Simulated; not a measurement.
# CdTe: response to strain

CdTe is deformed so: equal xx and yy strain of -2 %. What stress and forces result, by LAPW, PAW and all-electron datasets made for the crystal?

Method: DFT PBE, scalar-relativistic.

**1. The structure to begin with**

The structure is trigonal, space group P3_121 (No. 152). Conventional cell: a = 4.625 Å, b = 4.625 Å, c = 10.500 Å, α = 90.00°, β = 90.00°, γ = 120.00°. Around Cd (site symmetry 2) lie 4 Te at 2.89 to 2.91 Å. Te (site symmetry 2) is surrounded by 4 Cd at 2.89 to 2.91 Å.

As a file:

```cif
data_structure
_symmetry_space_group_name_H-M 'P 1'
_symmetry_Int_Tables_number 1
_cell_length_a 4.6247
_cell_length_b 4.6247
_cell_length_c 10.5000
_cell_angle_alpha 90.000
_cell_angle_beta 90.000
_cell_angle_gamma 120.000
_cell_volume 194.48
loop_
_atom_site_label
_atom_site_type_symbol
_atom_site_fract_x
_atom_site_fract_y
_atom_site_fract_z
_atom_site_occupancy
Cd1 Cd 0.00000 0.49363 0.66667 1
Cd2 Cd 0.50637 0.50637 0.00000 1
Cd3 Cd 0.49363 0.00000 0.33333 1
Te1 Te 0.00000 0.49712 0.16667 1
Te2 Te 0.50288 0.50288 0.50000 1
Te3 Te 0.49712 0.00000 0.83333 1
```

Atoms are numbered in the order of the input: Cd1, Cd2, Cd3, Te4, Te5, Te6.

**2. After the deformation**

Space group P3_121 before, P3_121 after.

**3. Full-potential LAPW**

input.yaml

```yaml
crystal:
  lattice:
    - [4.5321750762, 0.0, 0.0]
    - [-2.2660875381, 3.9249787504, 0.0]
    - [0.0, 0.0, 10.499976]
  atoms:
    - { symbol: Cd, position: [0.0, 0.493627, 0.6666666667] }
    - { symbol: Cd, position: [0.506373, 0.506373, 0.0] }
    - { symbol: Cd, position: [0.493627, 0.0, 0.3333333333] }
    - { symbol: Te, position: [0.0, 0.497123, 0.1666666667] }
    - { symbol: Te, position: [0.502877, 0.502877, 0.5] }
    - { symbol: Te, position: [0.497123, 0.0, 0.8333333333] }
kpoints:
  mp_grid: { grid: [9, 9, 4] }
  band_path:
    path:
      - [0.0, 0.0, 0.0]
      - [0.5, 0.0, 0.0]
      - [0.3333333333, 0.3333333333, 0.0]
      - [0.0, 0.0, 0.0]
      - [0.0, 0.0, 0.5]
      - [0.5, 0.0, 0.5]
      - [0.3333333333, 0.3333333333, 0.5]
      - [0.0, 0.0, 0.5]
      - [0.5, 0.0, 0.5]
    npoints: 5
scf:
  occupations: { method: fermi_dirac, width: 0.03 }
hamiltonian:
  xc: pbe
  pseudopotentials: { kind: all_electron, lapw: { basis_error: 0.0005 } }
output:
  forces: true
  stress: true
  eigenvalues: true
```

Launch:

```console
$ dft run input.yaml --threads 2 --pin off --max-ram 6144MiB --backend cpu --events-out ev --progress --plain --runs-dir out
```

Standard output:

```text
LAPW: plane waves up to 8.271 Å⁻¹, error target 5.0e-4 eV per atom; small_component_spin mean_spin; Cd in spheres of 1.440 Å, 20 of its electrons in bands, Dirac shells []; Te in spheres of 1.417 Å, 24 of its electrons in bands, Dirac shells []
Engine: dft
Pseudopotentials: kind: all_electron
Pseudopotential: Cd, LAPW, valence charge 20, Koelling and Harmon's equation, gaussian nucleus
Pseudopotential: Te, LAPW, valence charge 24, Koelling and Harmon's equation, gaussian nucleus
Functional definition: PBE
  parameter kappa = 0.804
  parameter beta = 0.06672455060314922
  exchange = pbe_x(kappa = kappa, mu = beta*pi^2/3)
  correlation = pbe_c(beta = beta)
Crystal: 6 atoms, lattice volume = 186.781 Å³
Basis set: ecut = 260.6450492050953 eV, 1749 PW (Γ), exchange–correlation at level 2
Bands: 80, of which v1, the nominal top of the filled ones, is band 66 counted from 1 (65 counted from 0)
Symmetry: 6 space group operations
Space group: P3121 (ITA 152), of the structure as read, at distance tolerance 5.7e-5 Å
k-points: 43 of 324 (time reversal used)
Non-local potential: Cd, projectors of the file, none
Non-local potential: Te, projectors of the file, none
Initial density: superposition of atomic densities (chi_scale 0.1, normalization cell, long waves kept (reshape's long-wave potential 0.00 eV rms))
Initial wavefunctions: plane waves of lowest kinetic energy (no species holds an atomic orbital)
Functional: x = pbe(κ = 0.804, μ = 0.2195149727645171), c = pbe(β = 0.06672455060314922)
iter 1 solved again at ethr=1.46e-3 eV; its pass at ethr=1.00e-1 eV (dr2=1.93e0 eV) is discarded
SCF iter   1: F=—  HF=-1011362.308611 eV  |F-HF|=—  |Δ(HF+E_count)|=         —  Δρ=2.13e-2  dr2=1.93e0  ethr=1.46e-3  ⟨swp⟩=2.0  Hψ=21848  notcnv=0
preconditioner: auto → Resta (q_TF=auto, 2.575 Å⁻¹)  ε∞=4.1  [insulator: Δε(μ)=0.435 eV  Ē_g=11.404 eV  σ=0.030 eV  W_gap=1.00  n_scr=50 (ndim 8)  ℏωp=20.0 eV  f_vac=0.095  D(μ)=0.00/eV (n_scr^D=0)  ε∞_Penn≈4.1]
SCF iter   2: F=—  HF=-1011361.624263 eV  |F-HF|=—  |Δ(HF+E_count)|=   6.84e-1  Δρ=1.03e-2  dr2=4.00e-1  ethr=1.46e-3  ⟨swp⟩=2.0  Hψ=10535  notcnv=0
SCF iter   3: F=—  HF=-1011361.554281 eV  |F-HF|=—  |Δ(HF+E_count)|=   7.00e-2  Δρ=5.68e-3  dr2=1.22e-1  ethr=3.03e-4  ⟨swp⟩=2.0  Hψ=10525  notcnv=0
iter 4 solved again at ethr=5.18e-6 eV; its pass at ethr=9.25e-5 eV (dr2=6.83e-3 eV) is discarded
SCF iter   4: F=—  HF=-1011361.531285 eV  |F-HF|=—  |Δ(HF+E_count)|=         —  Δρ=1.68e-3  dr2=6.82e-3  ethr=5.18e-6  ⟨swp⟩=2.0  Hψ=17502  notcnv=0
the basis was enlarged: its passes take 513.7 KiB over the memory plan, 2 of 2 planned eigensolver slots
SCF iter   5: F=—  HF=-1011361.534140 eV  |F-HF|=—  |Δ(HF+E_count)|=   2.86e-3  Δρ=3.07e-4  dr2=1.63e-4  ethr=5.17e-6  ⟨swp⟩=2.0  Hψ=9936  notcnv=0
SCF iter   6: F=—  HF=-1011361.534295 eV  |F-HF|=—  |Δ(HF+E_count)|=   1.54e-4  Δρ=1.23e-4  dr2=3.61e-5  ethr=1.24e-7  ⟨swp⟩=3.0  Hψ=10300  notcnv=0
SCF iter   7: F=—  HF=-1011361.534330 eV  |F-HF|=—  |Δ(HF+E_count)|=   3.54e-5  Δρ=4.63e-5  dr2=4.71e-6  ethr=2.73e-8  ⟨swp⟩=3.0  Hψ=10338  notcnv=0
SCF iter   8: F=—  HF=-1011361.534338 eV  |F-HF|=—  |Δ(HF+E_count)|=   7.92e-6  Δρ=9.73e-6  dr2=2.71e-7  ethr=3.57e-9  ⟨swp⟩=3.0  Hψ=10535  notcnv=0
SCF iter   9: F=-1011361.534338 eV  HF=-1011361.534338 eV  |F-HF|=8.61e-9  |Δ(HF+E_count)|=   3.19e-7  Δρ=2.49e-6  dr2=1.95e-8  ethr=2.05e-10  ⟨swp⟩=3.0  Hψ=10416  notcnv=0
SCF 1 converged in 9 iterations: F = -1011361.534338 eV  dr2 = 1.95e-8
NSCF: frozen V_eff on 41 k-points
SCF converged after 9 iterations
Free energy (F): -1011361.534338 eV
Harris-Foulkes:  -1011361.534338 eV  (|F-HF|=8.61e-9)
Internal energy: -1011361.534165 eV  (E = F + TS)
E sigma→0 (E₀):  -1011361.534251 eV
Entropy (-TS):   -0.000173 eV (-0.029 meV/atom)
Fermi energy:    10.392939 eV
--- Per-component energies (eV) ---
  E_band       = -4749.993246
  E_kinetic    = 1064199.327678
  E_xc         = -27003.341013
  E_electrostatic = -2048557.520830  (all electrons and nuclei)
  E_smearing   = -0.000173  (= −TS)
  E_closure    = 0.000000  (closes the sum)
  E_atoms      = -1011347.797182  (free atoms, spherical and without spin; not in F)
  Σ components = -1011361.534338   (vs F -1011361.534338, Δ=0.00e0)
  Basis errors (estimates in eV, not in F): energy 2.4e-4 per atom: plane waves 2.2e-4 (1.2e-4 summed), levels above the bands 9.6e-104, relativity 2.9e-8, radial functions 1.8e-5, core shells 1.8e-7; eigenvalues (radial functions only) 5.0e-7; not estimated: angular momenta, meshes, grids; target (lapw.basis_error) 5.0e-4; muffin-tin radii Cd 1.440 Å, Te 1.417 Å
--- Forces (eV/Å), atoms counted from 1 ---
  atom   1  Cd    -0.00050417     0.00087324    -0.00000000
  atom   2  Cd    -0.00050417    -0.00087324     0.00000000
  atom   3  Cd     0.00100833     0.00000000     0.00000000
  atom   4  Te     0.00239592    -0.00414986     0.00000000
  atom   5  Te     0.00239592     0.00414986     0.00000000
  atom   6  Te    -0.00479184     0.00000000     0.00000000
  max |Σ_I F_I| component: 9.25e-18 eV/Å
--- Stress (GPa, compression-positive) ---
        1.594360       0.000000       0.000000
       -0.000000       1.594360       0.000000
        0.000000       0.000000       1.194408
  P = ⅓ Tr σ = 1.4610 GPa (14.610 kbar)
--- Band table (eV; the first three rows and the last of 43) ---
  k-point 0: bands = ["-148.5317", "-148.5317", "-148.5317", "-98.5908", "-98.5908", "-98.5908", "-98.5773", "-98.5773", "-98.5773", "-98.5415", "-98.5415", "-98.5415", "-92.0637", "-92.0637", "-92.0637", "-53.1346", "-53.1346", "-53.1346", "-53.1219", "-53.1219", "-53.1219", "-53.1187", "-53.1187", "-53.1184", "-25.9348", "-25.9348", "-25.9335", "-25.9263", "-25.9262", "-25.9262", "-25.8953", "-25.8953", "-25.8950", "-25.8813", "-25.8805", "-25.8805", "-25.8727", "-25.8719", "-25.8719", "-1.1967", "-0.5739", "-0.5739", "1.7563", "1.7563", "1.9041", "1.9129", "1.9129", "1.9636", "1.9821", "2.0087", "2.0087", "2.0106", "2.0258", "2.0258", "2.0782", "2.1736", "2.1736", "6.2748", "6.2748", "8.4989", "9.7572", "9.7572", "9.7866", "9.7866", "9.9304", "10.1519", "10.4429", "12.8687", "12.8687", "14.4975", "14.4975", "15.2097", "15.2097", "16.3366", "16.6067", "16.8037", "16.8037", "16.8210", "17.1178", "17.1178"]
  k-point 1: bands = ["-148.5317", "-148.5317", "-148.5317", "-98.5908", "-98.5908", "-98.5908", "-98.5773", "-98.5773", "-98.5773", "-98.5415", "-98.5415", "-98.5415", "-92.0637", "-92.0637", "-92.0637", "-53.1346", "-53.1346", "-53.1346", "-53.1219", "-53.1219", "-53.1219", "-53.1187", "-53.1186", "-53.1185", "-25.9351", "-25.9344", "-25.9336", "-25.9263", "-25.9262", "-25.9262", "-25.8954", "-25.8952", "-25.8951", "-25.8812", "-25.8808", "-25.8804", "-25.8727", "-25.8722", "-25.8717", "-1.1474", "-0.8007", "-0.3922", "1.7105", "1.8215", "1.8962", "1.9062", "1.9218", "1.9434", "1.9848", "2.0002", "2.0023", "2.0081", "2.0146", "2.0516", "2.0838", "2.1283", "2.2358", "5.6602", "7.1426", "8.5982", "9.2228", "9.3036", "9.7508", "9.7998", "9.9093", "10.1798", "11.2882", "12.6168", "12.9583", "14.1300", "15.0015", "15.0837", "15.7615", "15.8887", "16.3246", "16.4953", "16.6631", "16.9484", "17.0616", "17.0819"]
  k-point 2: bands = ["-148.5317", "-148.5317", "-148.5317", "-98.5908", "-98.5908", "-98.5908", "-98.5773", "-98.5773", "-98.5773", "-98.5415", "-98.5415", "-98.5415", "-92.0637", "-92.0637", "-92.0637", "-53.1346", "-53.1346", "-53.1346", "-53.1219", "-53.1219", "-53.1219", "-53.1187", "-53.1185", "-53.1185", "-25.9352", "-25.9340", "-25.9340", "-25.9263", "-25.9263", "-25.9261", "-25.8954", "-25.8951", "-25.8951", "-25.8810", "-25.8810", "-25.8803", "-25.8725", "-25.8725", "-25.8716", "-1.0071", "-1.0071", "-0.3219", "1.6941", "1.8886", "1.8904", "1.8904", "1.9139", "1.9139", "1.9916", "1.9916", "2.0016", "2.0016", "2.0167", "2.0607", "2.1004", "2.1004", "2.2701", "5.4313", "8.1533", "8.1533", "8.8830", "8.8830", "9.7491", "9.8554", "9.8554", "10.3408", "12.0886", "12.0886", "12.9792", "14.0043", "15.1792", "15.2883", "15.8197", "15.8197", "16.4486", "16.4486", "16.6167", "16.6167", "16.7144", "16.7144"]
  k-point 42: bands = ["-148.5317", "-148.5317", "-148.5317", "-98.5908", "-98.5908", "-98.5908", "-98.5773", "-98.5773", "-98.5773", "-98.5415", "-98.5415", "-98.5415", "-92.0637", "-92.0637", "-92.0637", "-53.1346", "-53.1346", "-53.1346", "-53.1220", "-53.1219", "-53.1219", "-53.1186", "-53.1186", "-53.1185", "-25.9350", "-25.9350", "-25.9338", "-25.9258", "-25.9258", "-25.9257", "-25.8948", "-25.8948", "-25.8948", "-25.8813", "-25.8808", "-25.8808", "-25.8720", "-25.8717", "-25.8717", "-0.4713", "-0.4713", "-0.4498", "1.7636", "1.9336", "1.9336", "1.9556", "1.9556", "1.9558", "1.9819", "2.0349", "2.0349", "2.0567", "2.0567", "2.0687", "2.3306", "2.5246", "2.5246", "5.5219", "6.5055", "6.5055", "7.6034", "7.6034", "7.7773", "7.7773", "8.7287", "9.6066", "12.7844", "12.7844", "12.9434", "14.1583", "14.7718", "14.7718", "15.4943", "16.5217", "16.6904", "16.6904", "17.9539", "17.9539", "18.6888", "18.6888"]
```

Run time: 3.6 min. Hardware: 2 threads of Arm Neoverse V1, shared host; peak memory 1.2 GiB.

Read from it: pressure 1.46 GPa; gap 0.10 eV, indirect from A to Γ; largest force 0.005 eV/Å.

(Continued in part 2 of 2.)
